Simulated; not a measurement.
# CsH (Pm-3m): equation of state with a fit

The task is an equation of state with a fit, for CsH (Pm-3m).

Computed with an electronic-structure code, driven from Python. Level of theory: DFT PBEsol, plane waves, PAW.

**1. The system**

It takes space group Pm-3m (No. 221, cubic). The conventional cell has a = 3.818 Å, b = 3.818 Å, c = 3.818 Å, α = 90.00°, β = 90.00°, γ = 90.00°. Cs (site symmetry m-3m) has 8 H at 3.31 Å as nearest neighbours. H (site symmetry m-3m) is surrounded by 8 Cs at 3.31 Å.

The script holds or builds the structure itself.

**2. The script**

eos_csh.py

```python
# -*- coding: utf-8 -*-
"""Equation of state of CsH."""

import logging
import sys

import dft as az
import numpy as np
from pymatgen.analysis.eos import EOS

logging.basicConfig(stream=sys.stdout, format="%(levelname)s:%(name)s:%(message)s")
logger = logging.getLogger("csh")
logger.setLevel(logging.INFO)

VECTORS = np.array([
    [3.818409, 0.0, 0.0],
    [0.0, 3.818409, 0.0],
    [0.0, 0.0, 3.818409],
])
SITES = [
    ("Cs", (0.0, 0.0, 0.0)),
    ("H", (0.5, 0.5, 0.5)),
]


def build(cell):
    crystal = az.Crystal(lattice=az.Lattice.of(cell))
    for symbol, position in SITES:
        crystal = crystal.atom(symbol, position)
    return crystal

# scale the volume, keep shape and fractions
volumes, energies = [], []
for scale in np.linspace(0.88, 1.12, 7):
    cell = VECTORS * scale ** (1 / 3)
    model = (
        build(cell).calculation()
        .functional("pbesol")
        .pseudopotentials("paw")
        .basis(420)
        .occupations(az.OccupationsMethod.FERMI_DIRAC, width=0.02)
        .kpoints(5, 5, 5)
    )
    summary = model.run(threads=1).report
    volumes.append(abs(np.linalg.det(cell)) / len(SITES))
    energies.append(summary["free_energy_ev"] / len(SITES))
    logger.info(f"V = {volumes[-1]:8.4f} A^3/atom  F = {energies[-1]:.5f} eV/atom")

for form in ["birch_murnaghan"]:
    fit = EOS(eos_name=form).fit(volumes, energies)
    logger.info(f"{form:18s} V0 {fit.v0:8.4f} A^3/atom  B0 {fit.b0_GPa:7.1f} GPa  B1 {fit.b1:5.2f}")
```

**3. The calls as engine input**

The package turns the script's settings into the engine's input (first run):

```yaml
crystal:
  lattice:
    - [3.65912014099745, 0.0, 0.0]
    - [0.0, 3.65912014099745, 0.0]
    - [0.0, 0.0, 3.65912014099745]
  atoms:
    - { symbol: Cs, position: [0.0, 0.0, 0.0] }
    - { symbol: H, position: [0.5, 0.5, 0.5] }
basis:
  ecutwfc: 420.0
kpoints:
  mp_grid:
    grid: [5, 5, 5]
hamiltonian:
  xc: pbesol
  pseudopotentials:
    kind: paw
scf:
  occupations:
    method: fermi_dirac
    width: 0.02
```

**4. Launch**

Launch:

```
> python eos_csh.py
```

The log of the run:

```text
INFO:csh:V =  24.4963 A^3/atom  F = -2800.88137 eV/atom
INFO:csh:V =  25.6097 A^3/atom  F = -2800.88477 eV/atom
INFO:csh:V =  26.7232 A^3/atom  F = -2800.88357 eV/atom
INFO:csh:V =  27.8367 A^3/atom  F = -2800.87867 eV/atom
INFO:csh:V =  28.9501 A^3/atom  F = -2800.87096 eV/atom
INFO:csh:V =  30.0636 A^3/atom  F = -2800.86102 eV/atom
INFO:csh:V =  31.1771 A^3/atom  F = -2800.84933 eV/atom
INFO:csh:birch_murnaghan    V0  25.8324 A^3/atom  B0    14.7 GPa  B1  4.65
```

Wall time 4.2 s (1 thread of Arm Neoverse V2, shared host); peak memory 0.42 GiB.

**5. Inputs of later runs**

The engine's inputs for some of the other runs:

Run 2, against run 1:

```diff
@@ -3,3 +3,3 @@
-    - [3.65912014099745, 0.0, 0.0]
-    - [0.0, 3.65912014099745, 0.0]
-    - [0.0, 0.0, 3.65912014099745]
+    - [3.7137419273335155, 0.0, 0.0]
+    - [0.0, 3.7137419273335155, 0.0]
+    - [0.0, 0.0, 3.7137419273335155]
```

Run 3, against run 1:

```diff
@@ -3,3 +3,3 @@
-    - [3.65912014099745, 0.0, 0.0]
-    - [0.0, 3.65912014099745, 0.0]
-    - [0.0, 0.0, 3.65912014099745]
+    - [3.7668025522128548, 0.0, 0.0]
+    - [0.0, 3.7668025522128548, 0.0]
+    - [0.0, 0.0, 3.7668025522128548]
```

Run 5, against run 1:

```diff
@@ -3,3 +3,3 @@
-    - [3.65912014099745, 0.0, 0.0]
-    - [0.0, 3.65912014099745, 0.0]
-    - [0.0, 0.0, 3.65912014099745]
+    - [3.868656985981599, 0.0, 0.0]
+    - [0.0, 3.868656985981599, 0.0]
+    - [0.0, 0.0, 3.868656985981599]
```

Lines on the test bed's own set-up are left out of the output.

A comment line of the script is reworded here; the code is as run.

**6. What each run gave**

One row for each of the 7 runs:

| run | volume (Å³/atom) | energy from run 2 (meV/atom) | SCF cycles | CPU time (s) |
| --- | --- | --- | --- | --- |
| 1 | 24.496 | 3.40 | 6 | 0.4 |
| 2 | 25.610 | 0.00 | 6 | 0.31 |
| 3 | 26.723 | 1.20 | 6 | 0.33 |
| 4 | 27.837 | 6.10 | 6 | 0.33 |
| 5 | 28.950 | 13.81 | 6 | 0.33 |
| 6 | 30.064 | 23.75 | 6 | 0.33 |
| 7 | 31.177 | 35.44 | 6 | 0.36 |

**7. Summary of results**

```
                      quantity           value
                 runs compared               7
               range of energy  35.44 meV/atom
lowest point, volume (Å³/atom)          25.610
      equilibrium volume (fit)   25.83 Å³/atom
            bulk modulus (fit)          15 GPa
```

**Reading.** A third-order Birch-Murnaghan fit through the 7 points has its minimum at 25.83 Å³ an atom, 7.2 % below the typed cell, with a bulk modulus of 15 GPa and dB/dP = 4.7. From that minimum the energy rises by 3.5 meV an atom on the compressed side and 35.5 meV on the expanded side. The window is off centre, so dB/dP is rough. This cell is a computed structure, which may not be the phase found in nature.
